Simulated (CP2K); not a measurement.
Sc2C under changes of volume

One of the cells (18.117 Å³/atom); the others are scaled copies at fixed shape and fractional positions:

```xyz
3
Lattice="3.3328 0.0000 0.0000 -1.6664 2.8863 0.0000 0.0000 0.0000 5.6499" Properties=species:S:1:pos:R:3 pbc="T T T"
Sc    0.0000    1.9242    1.5957
Sc    1.6664    0.9621    4.0541
C     0.0000    0.0000    2.8249
```

The cell comes from a database or a generator and needn't be the stable form of this composition.

* Program: CP2K 2026.2
* Functional: PBE
* Potentials or basis: POTENTIAL_UZH Sc GTH-PBE-q11, C GTH-PBE-q4; TZVP-MOLOPT-PBE-GTH basis
* Density cutoff: 6123 eV
* k mesh: 9 × 9 × 5
* Occupations: fermi-dirac, width 0.05 eV
* Spin: no spin polarisation

| volume (Å³/atom) | energy over the lowest point (meV/atom) | pressure (GPa) | largest force (eV/Å) |
| --- | --- | --- | --- |
| 17.030 | ? | ? | ? |
| 17.392 | 6.69 | 3.8 | 0.322 |
| 17.754 | 0.80 | 1.5 | 0.121 |
| 18.117 | 0.00 | -0.7 | 0.071 |
| 18.479 | 3.82 | -2.6 | 0.243 |
| 18.841 | 11.84 | -4.4 | 0.403 |
| 19.204 | 23.66 | -6.0 | 0.551 |

What does the run at 17.030 Å³/atom give?

Energy over the lowest point 18.20 meV/atom; pressure 6.4 GPa; largest force 0.539 eV/Å.

Worked out: A Birch-Murnaghan fit of order 3 (a polynomial in V^(-2/3)) to the other rows has its minimum at 17.99 Å³/atom with B0 = V·E''(V) = 105 GPa and B' = 3.9 at fixed shape and positions, which overstates the stiffness. It gives 18.22 meV/atom at 17.030 Å³/atom, against the run's 18.20, and -dE/dV = 6.4 GPa, against 6.4.

Energies are extrapolated to zero smearing.

Time and hardware: 7 timed runs behind this (PBE single point; inputs of 3 atoms) took 83 s to 2.1 min of wall time each (median 2 min), on one thread of Arm Neoverse V1. Launch command: `OMP_NUM_THREADS=1 cp2k.psmp -i sc2c_eos.inp -o sc2c_eos.out`. The hosts were shared, so the times are rough.
